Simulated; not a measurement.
# BaLiF3: which structure is lowest, part 3 of 3

Which of 2 starting structures gives the lowest energy for BaLiF3? Each is relaxed alike.

DFT PBE, scalar-relativistic, plane waves, PAW. Earlier steps stand in the parts before.

### Step 7. The relaxation (candidate B)

The input, input.yaml:

```yaml
crystal:
  lattice:
    - [5.6845562135, 0.0, 0.0]
    - [-2.8422781067, 4.9229700901, 0.0]
    - [0.0, 0.0, 4.7046973649]
  atoms:
    - { symbol: Ba, position: [0.3333333333, 0.6666666667, 0.75] }
    - { symbol: Ba, position: [0.6666666667, 0.3333333333, 0.25] }
    - { symbol: Li, position: [0.0, 0.0, 0.5] }
    - { symbol: Li, position: [0.0, 0.0, 0.0] }
    - { symbol: F, position: [0.1646152466, 0.3292304933, 0.25] }
    - { symbol: F, position: [0.8353847534, 0.1646152466, 0.75] }
    - { symbol: F, position: [0.8353847534, 0.6707695067, 0.75] }
    - { symbol: F, position: [0.1646152466, 0.8353847534, 0.25] }
    - { symbol: F, position: [0.6707695067, 0.8353847534, 0.25] }
    - { symbol: F, position: [0.3292304933, 0.1646152466, 0.75] }
basis:
  ecutwfc: 420
kpoints:
  mp_grid: { grid: [6, 6, 6] }
hamiltonian:
  xc: pbe
scf:
  occupations: { method: gaussian, width: 0.02 }
output:
  forces: true
  stress: true
  eigenvalues: true
relax:
  adjacent_minimum: "off"
  f_tol: 0.01
  max_steps: 80
  cell: { stress_tol: 0.05 }
```

The run is started by

```
$ dft run input.yaml --threads 1 --pin off --max-ram 2560MiB --backend cpu --events-out ev --progress --plain --runs-dir out
```

The program printed:

```text
Warning: RAYON_NUM_THREADS=1 ignored (pool sized by the plan → 1); use --threads N
Engine: dft, x86_64-unknown-linux-gnu
Pseudopotentials: kind: paw
Pseudopotential: Ba, paw, valence charge 10, recommended cutoff 420 eV (normal), Ba.paw
Pseudopotential: Li, paw, valence charge 3, recommended cutoff 420 eV (normal), Li.paw
Pseudopotential: F, paw, valence charge 7, recommended cutoff 420 eV (normal), F.paw
Functional definition: PBE
  parameter kappa = 0.804
  parameter beta = 0.06672455060314922
  exchange = pbe_x(kappa = kappa, mu = beta*pi^2/3)
  correlation = pbe_c(beta = beta)
Crystal: 10 atoms, lattice volume = 131.660 Å³
Basis set: ecut = 420 eV, 2631 PW (Γ), exchange–correlation on 80×80×64 points (8 copies of the dense FFT grid, shifted against one another)
Bands: 44, of which v1, the nominal top of the filled ones, is band 34 counted from 1 (33 counted from 0)
Symmetry: 24 space group operations
Space group: P63/mmc (ITA 194), of the structure as read, at distance tolerance 5.1e-5 Å
k-points: 28 of 216
Non-local potential: Ba, projectors of the file, l = 0: 3, l = 1: 2, l = 2: 2, l = 3: 2
Non-local potential: Li, projectors of the file, l = 0: 3, l = 1: 2, l = 2: 1
Non-local potential: F, projectors of the file, l = 0: 2, l = 1: 2, l = 2: 1
PAW form: soft (Blöchl's): semilocal exchange-correlation on the pseudo side does not see the compensation charge
PAW one-centre angular grid: Ba, 194 points (default); XC on 64 Gauss nodes
PAW one-centre angular grid: Li, 110 points (default); XC on 64 Gauss nodes
PAW one-centre angular grid: F, 110 points (default); XC on 64 Gauss nodes
Initial density: superposition of atomic densities (neutral atoms: chi_scale 0, normalization atom), corrected by the library's trained network
Initial wavefunctions: pseudopotential atomic-orbital guess
Functional: x = pbe(κ = 0.804, μ = 0.2195149727645171), c = pbe(β = 0.06672455060314922)
SCF iter   1: F=—  HF=-17176.658758 eV  |F-HF|=—  |Δ(HF+E_count)|=         —  Δρ=1.28e-3  dr2=1.95e-3  ethr=1.77e-3  ⟨swp⟩=10.9  Hψ=6732  notcnv=0  defer=2
preconditioner: auto → Resta (q_TF=auto, 2.444 Å⁻¹)  ε∞=3.4  [insulator: Δε(μ)=7.304 eV  Ē_g=16.667 eV  σ=0.020 eV  W_gap=1.00  n_scr=26 (ndim 8)  ℏωp=25.9 eV  f_vac=0.000  D(μ)=0.00/eV (n_scr^D=0)  ε∞_Penn≈3.4]
SCF iter   2: F=—  HF=-17176.660321 eV  |F-HF|=—  |Δ(HF+E_count)|=   1.56e-3  Δρ=1.21e-3  dr2=1.15e-3  ethr=2.86e-6  ⟨swp⟩=2.3  Hψ=2579  notcnv=0  defer=106
SCF iter   3: F=—  HF=-17176.660163 eV  |F-HF|=—  |Δ(HF+E_count)|=   1.58e-4  Δρ=5.04e-4  dr2=2.02e-4  ethr=1.69e-6  ⟨swp⟩=2.1  Hψ=1575  notcnv=0  defer=106
SCF iter   4: F=—  HF=-17176.660388 eV  |F-HF|=—  |Δ(HF+E_count)|=   2.24e-4  Δρ=1.49e-4  dr2=2.05e-5  ethr=2.97e-7  ⟨swp⟩=2.0  Hψ=1957  notcnv=0  defer=106
SCF iter   5: F=—  HF=-17176.660609 eV  |F-HF|=—  |Δ(HF+E_count)|=   2.21e-4  Δρ=5.02e-5  dr2=3.08e-6  ethr=3.01e-8  ⟨swp⟩=2.0  Hψ=2055  notcnv=0  defer=106
SCF iter   6: F=—  HF=-17176.660608 eV  |F-HF|=—  |Δ(HF+E_count)|=   3.58e-7  Δρ=2.58e-5  dr2=9.34e-7  ethr=4.52e-9  ⟨swp⟩=2.1  Hψ=2081  notcnv=0  defer=106
SCF iter   7: F=—  HF=-17176.660608 eV  |F-HF|=—  |Δ(HF+E_count)|=   2.20e-7  Δρ=1.30e-5  dr2=2.46e-7  ethr=1.37e-9  ⟨swp⟩=1.9  Hψ=1541  notcnv=0  defer=106
SCF iter   8: F=-17176.660608 eV  HF=-17176.660608 eV  |F-HF|=1.39e-8  |Δ(HF+E_count)|=   7.41e-8  Δρ=3.27e-6  dr2=1.61e-8  ethr=1.47e-10  ⟨swp⟩=10.6  Hψ=5132  notcnv=0
SCF 1 converged in 8 iterations: F = -17176.660608 eV  dr2 = 1.61e-8
relax step   1: F+E_penalty+E_count = -17176.66060812 eV  Δ(F+E_penalty+E_count) = +0.000e0 eV  max|allowed force component| = 1.044e-2 eV/Å  Δτ_max = 0.0000 Å  P = +0.192 GPa  Ω = 131.660 Å³  (8 SCF iters, dr2 threshold 1.00e-7 eV, accepted)
Crystal: 10 atoms, lattice volume = 132.796 Å³
Basis set: ecut = 420 eV, 2655 PW (Γ), exchange–correlation on 80×80×64 points (8 copies of the dense FFT grid, shifted against one another)
Initial density: handed on by an earlier stage of this run
Initial wavefunctions: those handed on with the density
iter 1 solved again at ethr=1.15e-6 eV; its pass at ethr=3.10e-3 eV (dr2=7.81e-4 eV) is discarded
SCF iter   1: F=—  HF=-17176.655392 eV  |F-HF|=—  |Δ(HF+E_count)|=         —  Δρ=1.01e-3  dr2=9.60e-4  ethr=1.15e-6  ⟨swp⟩=2.4  Hψ=6426  notcnv=0
preconditioner: auto → Resta (q_TF=auto, 2.440 Å⁻¹)  ε∞=3.4  [insulator: Δε(μ)=7.296 eV  Ē_g=16.611 eV  σ=0.020 eV  W_gap=1.00  n_scr=26 (ndim 8)  ℏωp=25.8 eV  f_vac=0.000  D(μ)=0.00/eV (n_scr^D=0)  ε∞_Penn≈3.4]
SCF iter   2: F=—  HF=-17176.655131 eV  |F-HF|=—  |Δ(HF+E_count)|=   2.61e-4  Δρ=5.40e-4  dr2=2.10e-4  ethr=1.15e-6  ⟨swp⟩=2.0  Hψ=1762  notcnv=0
SCF iter   3: F=—  HF=-17176.655072 eV  |F-HF|=—  |Δ(HF+E_count)|=   5.87e-5  Δρ=1.87e-4  dr2=4.27e-5  ethr=3.09e-7  ⟨swp⟩=2.0  Hψ=1734  notcnv=0
SCF iter   4: F=—  HF=-17176.655283 eV  |F-HF|=—  |Δ(HF+E_count)|=   2.11e-4  Δρ=4.86e-5  dr2=2.86e-6  ethr=6.28e-8  ⟨swp⟩=2.0  Hψ=1737  notcnv=0
SCF iter   5: F=-17176.655284 eV  HF=-17176.655284 eV  |F-HF|=3.27e-8  |Δ(HF+E_count)|=   2.40e-7  Δρ=6.80e-6  dr2=4.00e-8  ethr=2.26e-10  ⟨swp⟩=5.4  Hψ=5891  notcnv=0
SCF 2 converged in 5 iterations: F = -17176.655284 eV  dr2 = 4.00e-8
relax step   2: F+E_penalty+E_count = -17176.65528353 eV  Δ(F+E_penalty+E_count) = +5.325e-3 eV  max|allowed force component| = 4.675e-2 eV/Å  Δτ_max = 0.0071 Å  P = -0.398 GPa  Ω = 132.796 Å³  energy of the carried Pulay correction = -3.717e-3 eV  (5 SCF iters, dr2 threshold 1.54e-7 eV, rejected (line search))
Crystal: 10 atoms, lattice volume = 131.993 Å³
iter 1 solved again at ethr=5.95e-7 eV; its pass at ethr=3.10e-3 eV (dr2=4.04e-4 eV) is discarded
SCF iter   1: F=—  HF=-17176.659794 eV  |F-HF|=—  |Δ(HF+E_count)|=         —  Δρ=7.44e-4  dr2=4.94e-4  ethr=5.95e-7  ⟨swp⟩=2.1  Hψ=6384  notcnv=0
preconditioner: auto → Resta (q_TF=auto, 2.443 Å⁻¹)  ε∞=3.4  [insulator: Δε(μ)=7.281 eV  Ē_g=16.638 eV  σ=0.020 eV  W_gap=1.00  n_scr=26 (ndim 8)  ℏωp=25.9 eV  f_vac=0.000  D(μ)=0.00/eV (n_scr^D=0)  ε∞_Penn≈3.4]
SCF iter   2: F=—  HF=-17176.659659 eV  |F-HF|=—  |Δ(HF+E_count)|=   1.35e-4  Δρ=3.95e-4  dr2=1.05e-4  ethr=5.95e-7  ⟨swp⟩=2.0  Hψ=1734  notcnv=0
SCF iter   3: F=—  HF=-17176.659630 eV  |F-HF|=—  |Δ(HF+E_count)|=   2.97e-5  Δρ=1.34e-4  dr2=2.10e-5  ethr=1.54e-7  ⟨swp⟩=2.0  Hψ=1734  notcnv=0
SCF iter   4: F=—  HF=-17176.659834 eV  |F-HF|=—  |Δ(HF+E_count)|=   2.05e-4  Δρ=3.44e-5  dr2=1.31e-6  ethr=3.09e-8  ⟨swp⟩=2.0  Hψ=1734  notcnv=0
SCF iter   5: F=—  HF=-17176.659834 eV  |F-HF|=—  |Δ(HF+E_count)|=   1.24e-8  Δρ=5.76e-6  dr2=2.56e-8  ethr=1.93e-9  ⟨swp⟩=2.6  Hψ=2141  notcnv=0
SCF iter   6: F=—  HF=-17176.659835 eV  |F-HF|=—  |Δ(HF+E_count)|=   1.42e-8  Δρ=8.66e-7  dr2=7.02e-10  ethr=3.77e-11  ⟨swp⟩=2.0  Hψ=2112  notcnv=0
SCF iter   7: F=-17176.659835 eV  HF=-17176.659835 eV  |F-HF|=7.64e-11  |Δ(HF+E_count)|=  4.55e-10  Δρ=2.97e-7  dr2=9.22e-11  ethr=1.00e-12  ⟨swp⟩=5.5  Hψ=4585  notcnv=0
SCF 3 converged in 7 iterations: F = -17176.659835 eV  dr2 = 9.22e-11
relax step   3: F+E_penalty+E_count = -17176.65983451 eV  Δ(F+E_penalty+E_count) = +7.736e-4 eV  max|allowed force component| = 4.014e-3 eV/Å  Δτ_max = 0.0018 Å  P = +0.014 GPa  Ω = 131.993 Å³  energy of the carried Pulay correction = -1.093e-3 eV  (7 SCF iters, accepted)
Initial wavefunctions: pseudopotential atomic-orbital guess (no wavefunctions were taken with the density)
iter 1 solved again at ethr=1.86e-6 eV; its pass at ethr=3.10e-3 eV (dr2=1.27e-3 eV) is discarded
SCF iter   1: F=—  HF=-17176.660948 eV  |F-HF|=—  |Δ(HF+E_count)|=         —  Δρ=3.43e-5  dr2=2.46e-7  ethr=1.86e-6  ⟨swp⟩=3.3  Hψ=9424  notcnv=0
eigensolver tolerance schedule: the retry pair's looser diagonalisation over-reported the residual by 5159.08 of it (diagonalisation noise at an unbounded share of the residual, at the tolerance the schedule requests for it); recorded, not acted on — ethr = c·dr2/N_el stays at c = 1.0e-1
preconditioner: auto → Resta (q_TF=auto, 2.443 Å⁻¹)  ε∞=3.4  [insulator: Δε(μ)=7.294 eV  Ē_g=16.646 eV  σ=0.020 eV  W_gap=1.00  n_scr=26 (ndim 8)  ℏωp=25.9 eV  f_vac=0.000  D(μ)=0.00/eV (n_scr^D=0)  ε∞_Penn≈3.4]
SCF iter   2: F=—  HF=-17176.661157 eV  |F-HF|=—  |Δ(HF+E_count)|=   2.08e-4  Δρ=1.54e-5  dr2=9.35e-8  ethr=3.61e-10  ⟨swp⟩=3.0  Hψ=2536  notcnv=0
SCF iter   3: F=—  HF=-17176.661157 eV  |F-HF|=—  |Δ(HF+E_count)|=   2.97e-7  Δρ=7.98e-6  dr2=1.11e-8  ethr=1.37e-10  ⟨swp⟩=2.0  Hψ=1665  notcnv=0
SCF iter   4: F=—  HF=-17176.661157 eV  |F-HF|=—  |Δ(HF+E_count)|=   9.08e-8  Δρ=3.35e-6  dr2=1.78e-9  ethr=1.63e-11  ⟨swp⟩=2.1  Hψ=2190  notcnv=0
SCF iter   5: F=—  HF=-17176.661157 eV  |F-HF|=—  |Δ(HF+E_count)|=   1.99e-8  Δρ=8.17e-7  dr2=1.26e-10  ethr=2.62e-12  ⟨swp⟩=2.6  Hψ=2018  notcnv=0
SCF iter   6: F=-17176.661157 eV  HF=-17176.661157 eV  |F-HF|=3.64e-12  |Δ(HF+E_count)|=  9.90e-10  Δρ=1.35e-7  dr2=8.73e-12  ethr=1.00e-12  ⟨swp⟩=4.5  Hψ=4005  notcnv=0
SCF 4 converged in 6 iterations: F = -17176.661157 eV  dr2 = 8.73e-12
relax step   4: F+E_penalty+E_count = -17176.66115716 eV  Δ(F+E_penalty+E_count) = -1.323e-3 eV  max|allowed force component| = 3.972e-3 eV/Å  Δτ_max = 0.0000 Å  P = +0.032 GPa  Ω = 131.993 Å³  stress off target by 4.61e-2 GPa  SCF on the basis re-selected at this cell (its energy is not comparable with the rows above)  (6 SCF iters)
basis re-selected at this cell: Δ(F+E_penalty+E_count) = -1.323e-3 eV, ΔP = +0.019 GPa vs the last step (what re-selecting the basis moved, of the pressure what is left beyond the Pulay correction that the steps carried, after the strain that the cell walked since its last selection, with what the two solves' SCF thresholds leave and, on support functions, any second-order correction that the steps lacked; it is no measure of the basis error at this ecutwfc). This SCF's stress stands 4.61e-2 GPa from its target on what of the cell is left free (relax.cell.stress_tol is 5.00e-2 GPa) and its largest allowed force component is 3.97e-3 eV/Å (relax.f_tol is 1.00e-2 eV/Å): within both
SCF converged after 6 iterations
Free energy (F): -17176.661157 eV
Harris-Foulkes:  -17176.661157 eV  (|F-HF|=3.64e-12)
Internal energy: -17176.661157 eV  (E = F + TS)
E sigma→0 (E₀):  -17176.661157 eV
Fermi energy:    8.140506 eV
--- Per-component energies (eV) ---
  E_band       = -324.525195
  E_kinetic    = 1626.987499
  E_local      = -3957.144011  (includes V_loc(G=0)·N_el)
  E_nonlocal   = 487.369347
  E_hartree    = 1466.496680
  E_xc         = -843.640726
  E_vxc        = -921.823825  (∫ρ·V_xc dr)
  E_paw        = -11696.432504  (= ΣΔE_a)
  E_vpaw       = -492.920140  (= ΣTr[D̂ρ^β])
  E_aug_tail   = 0.012684  (compensation charges beyond the density's cutoff)
  E_ewald      = -4260.310126
  E_smearing   = -0.000000  (= −TS)
  E_closure    = 0.000000  (closes the sum)
  Σ components = -17176.661157   (vs F -17176.661157, Δ=0.00e0)
--- Forces (eV/Å), atoms counted from 1 ---
  atom   1  Ba     0.00000000    -0.00000000     0.00000000
  atom   2  Ba    -0.00000000     0.00000000     0.00000000
  atom   3  Li     0.00000000    -0.00000000     0.00000000
  atom   4  Li     0.00000000     0.00000000    -0.00000000
  atom   5  F      0.00000000     0.00397199     0.00000000
  atom   6  F     -0.00343984     0.00198599     0.00000000
  atom   7  F     -0.00000000    -0.00397199     0.00000000
  atom   8  F      0.00343984    -0.00198599     0.00000000
  atom   9  F     -0.00343984    -0.00198599     0.00000000
  atom  10  F      0.00343984     0.00198599     0.00000000
  max |Σ_I F_I| component: 1.73e-18 eV/Å
--- Stress (GPa, compression-positive) ---
        0.046055       0.000000       0.000000
        0.000000       0.046055       0.000000
        0.000000       0.000000       0.004986
  P = ⅓ Tr σ = 0.0324 GPa (0.324 kbar)
--- Band table (eV; the first three rows and the last of 28) ---
  k-point 0: bands = ["-36.5838", "-36.4876", "-19.0960", "-18.8394", "-15.0801", "-14.9290", "-14.9270", "-14.9270", "-14.7017", "-14.7017", "-4.5370", "-4.5370", "-4.4464", "-4.0045", "-4.0045", "-3.8666", "2.1174", "2.2118", "2.8631", "2.8631", "2.9529", "3.1996", "3.1996", "3.6356", "3.6356", "3.7386", "3.8507", "3.8507", "4.3595", "4.3666", "4.3666", "4.4638", "4.4936", "4.4936", "12.4072", "12.5678", "12.5678", "12.7087", "12.9712", "12.9712", "13.3215", "13.3215", "14.5781", "15.5441"]
  k-point 1: bands = ["-36.5774", "-36.4941", "-19.0719", "-18.8488", "-15.0867", "-14.9583", "-14.9106", "-14.9106", "-14.7154", "-14.7154", "-4.5233", "-4.5233", "-4.3882", "-4.0628", "-4.0628", "-3.9002", "2.1592", "2.2251", "2.9581", "2.9581", "3.0920", "3.1316", "3.1316", "3.6382", "3.6382", "3.7786", "3.9697", "3.9697", "4.2215", "4.3164", "4.3583", "4.3583", "4.4789", "4.4789", "12.0745", "12.0745", "12.7664", "12.8594", "12.8897", "12.8897", "14.0153", "14.0153", "14.6441", "15.3894"]
  k-point 2: bands = ["-36.5599", "-36.5118", "-19.0105", "-18.8806", "-15.0941", "-15.0228", "-14.8667", "-14.8667", "-14.7538", "-14.7538", "-4.4696", "-4.4696", "-4.2520", "-4.2045", "-4.2045", "-3.9866", "2.1998", "2.4231", "3.0826", "3.0826", "3.1111", "3.1111", "3.2815", "3.7144", "3.7144", "3.7170", "3.8878", "4.0662", "4.0662", "4.1982", "4.3568", "4.3568", "4.4414", "4.4414", "11.7875", "11.7875", "12.5456", "12.5456", "13.2597", "13.4964", "14.8445", "14.8445", "14.9440", "15.2278"]
  k-point 27: bands = ["-36.5359", "-36.5359", "-18.9138", "-18.9138", "-14.9987", "-14.9987", "-14.9939", "-14.9939", "-14.7917", "-14.7917", "-4.2662", "-4.2662", "-4.0989", "-4.0989", "-3.9153", "-3.9153", "2.4953", "2.4953", "2.7217", "2.7217", "2.7560", "2.7560", "3.6279", "3.6279", "3.7613", "3.7613", "3.7765", "3.7765", "3.7835", "3.7835", "4.0647", "4.0647", "4.1610", "4.1610", "13.1987", "13.1987", "13.2443", "13.2443", "14.2846", "14.2846", "14.5404", "14.5404", "14.8443", "14.8443"]
--- Relaxed structure (3 steps of the walk, 2 accepted, 1 SCFs on fresh bases) ---
  F+E_penalty+E_count = -17176.66115716 eV   max|allowed force component| = 3.972e-3 eV/Å   (the final SCF, on the basis selected at the relaxed cell)
  cell:  # Å, volume = 131.9934 Å³
    - [5.691889554721736, -2.8904747646299944e-11, 0.0]
    - [-2.8459447773358355, 4.929320949938772, 0.0]
    - [0.0, 0.0, 4.704447540542345]
  atoms:
    - { symbol: Ba, position: [0.33333333333333326, 0.6666666666666665, 0.75] }
    - { symbol: Ba, position: [0.6666666666666665, 0.33333333333333326, 0.24999999999999997] }
    - { symbol: Li, position: [-2.4031539989941464e-36, -1.6300542060515557e-36, 0.49999999999999994] }
    - { symbol: Li, position: [-3.655862414592647e-37, 2.445081309054052e-36, 0.0] }
    - { symbol: F, position: [0.16443329431229983, 0.3288665886245997, 0.24999999999999997] }
    - { symbol: F, position: [0.8355667056877, 0.1644332943122998, 0.75] }
    - { symbol: F, position: [0.8355667056877, 0.6711334113754001, 0.75] }
    - { symbol: F, position: [0.16443329431229986, 0.8355667056877001, 0.24999999999999997] }
    - { symbol: F, position: [0.6711334113754, 0.8355667056876999, 0.24999999999999997] }
    - { symbol: F, position: [0.3288665886245997, 0.1644332943122998, 0.75] }
```

Run time: 20 s. Hardware: 1 thread of Intel Xeon 6975P-C (Granite Rapids), shared host; peak memory 0.5 GiB.

The steps of the relaxation:

```csv
step,E - E(step 1) (eV/cell),largest force component (eV/Å),pressure (GPa),volume (Å³)
1,0.0000,0.0104,0.19,131.66
2,0.0053,0.0468,-0.40,132.80
3,0.0008,0.0040,0.01,131.99
4,-0.0005,0.0040,0.03,131.99
```

Step 1 is the start. Step 4 repeats the geometry before it on a plane-wave basis chosen anew for that cell, so its energy need not be comparable with the rows above. Step 2 was tried and not accepted.

|  | before | after | change |
| --- | --- | --- | --- |
| a (Å) | 5.685 | 5.692 | +0.1 % |
| b (Å) | 5.685 | 5.692 | +0.1 % |
| c (Å) | 4.705 | 4.704 | 0.0 % |
| volume (Å³/atom) | 13.17 | 13.20 | +0.3 % |
| shortest distance (Å) | 2.003 | 2.003 | 0.0 % |
| space group (0.01 Å) | P6_3/mmc | P6_3/mmc | same |

The run keeps the 24 symmetry operations of the start, so it could not have lowered the symmetry.

### Step 8. Variant: occupations.width 0.2

The input, input.yaml:

```yaml
crystal:
  lattice:
    - [5.6918895547, 0.0, 0.0]
    - [-2.8459447773, 4.9293209499, 0.0]
    - [0.0, 0.0, 4.7044475405]
  atoms:
    - { symbol: Ba, position: [0.3333333333, 0.6666666667, 0.75] }
    - { symbol: Ba, position: [0.6666666667, 0.3333333333, 0.25] }
    - { symbol: Li, position: [0.0, 0.0, 0.5] }
    - { symbol: Li, position: [0.0, 0.0, 0.0] }
    - { symbol: F, position: [0.1644332943, 0.3288665886, 0.25] }
    - { symbol: F, position: [0.8355667057, 0.1644332943, 0.75] }
    - { symbol: F, position: [0.8355667057, 0.6711334114, 0.75] }
    - { symbol: F, position: [0.1644332943, 0.8355667057, 0.25] }
    - { symbol: F, position: [0.6711334114, 0.8355667057, 0.25] }
    - { symbol: F, position: [0.3288665886, 0.1644332943, 0.75] }
basis:
  ecutwfc: 420
kpoints:
  mp_grid: { grid: [6, 6, 6] }
hamiltonian:
  xc: pbe
scf:
  occupations: { method: gaussian, width: 0.2 }
output:
  forces: true
  eigenvalues: true
  stress: true
```

The run is started by

```
$ dft run input.yaml --threads 1 --pin off --max-ram 2560MiB --backend cpu --events-out ev --progress --plain --runs-dir out
```

The program printed, cut to the lines that bear on the results:

```text
Warning: RAYON_NUM_THREADS=1 ignored (pool sized by the plan → 1); use --threads N
[...]
[... 5 set-up lines as earlier in the session ...]
[...]
Crystal: 10 atoms, lattice volume = 131.993 Å³
[...]
  atom   5  F      0.00000000     0.00397438     0.00000000
  atom   6  F     -0.00344192     0.00198719     0.00000000
  atom   7  F     -0.00000000    -0.00397438    -0.00000000
  atom   8  F      0.00344192    -0.00198719    -0.00000000
[...]
--- Stress (GPa, compression-positive) ---
        0.045785       0.000000      -0.000000
        0.000000       0.045785      -0.000000
       -0.000000      -0.000000       0.004819
  P = ⅓ Tr σ = 0.0321 GPa (0.321 kbar)
--- Band table (eV; the first three rows and the last of 28) ---
[...]
```

Run time: 5 s. Hardware: 1 thread of Intel Xeon 6975P-C (Granite Rapids), shared host; peak memory 0.49 GiB.

```csv
run,ending,energy change,pressure (GPa),gap (eV),force (eV/Å),cycles,time
step 7,converged,0,0.0,7.29,0.00,-,20 s
variant,converged,0.0 meV/atom (σ→0),0.0,7.29,0.00,8,5 s
```

The changed input (smearing) leaves the energy the same to the digits printed.

### Step 9. Ranking

What follows sums up all 3 parts.

Formation energies count from the elements, computed with the same settings in runs not shown here.

| candidate | start | space group at the end | atoms | volume (Å³/atom) | energy above the lowest (meV/atom) | gap on the mesh (eV) | formation energy (eV/atom) |
| --- | --- | --- | --- | --- | --- | --- | --- |
| A | structure listed in a database for this formula (Pm-3m, No. 221) | Pm-3m | 5 | 13.14 | 0.0 | 6.67 | -3.489 |
| B | hexagonal perovskite (2H) type (P6_3/mmc, No. 194) | P6_3/mmc | 10 | 13.20 | 24.0 | 7.29 | -3.465 |

In words: The lowest is A, in Pm-3m; B follows 24 meV/atom higher. Other structures, not tried here, may lie lower. With -3.49 eV/atom the lowest lies under the elements, which doesn't yet make it stable against other compounds of them.

The gaps are Kohn-Sham values of a semilocal functional, not quasiparticle or optical gaps. Such gaps usually fall short of the measured ones.
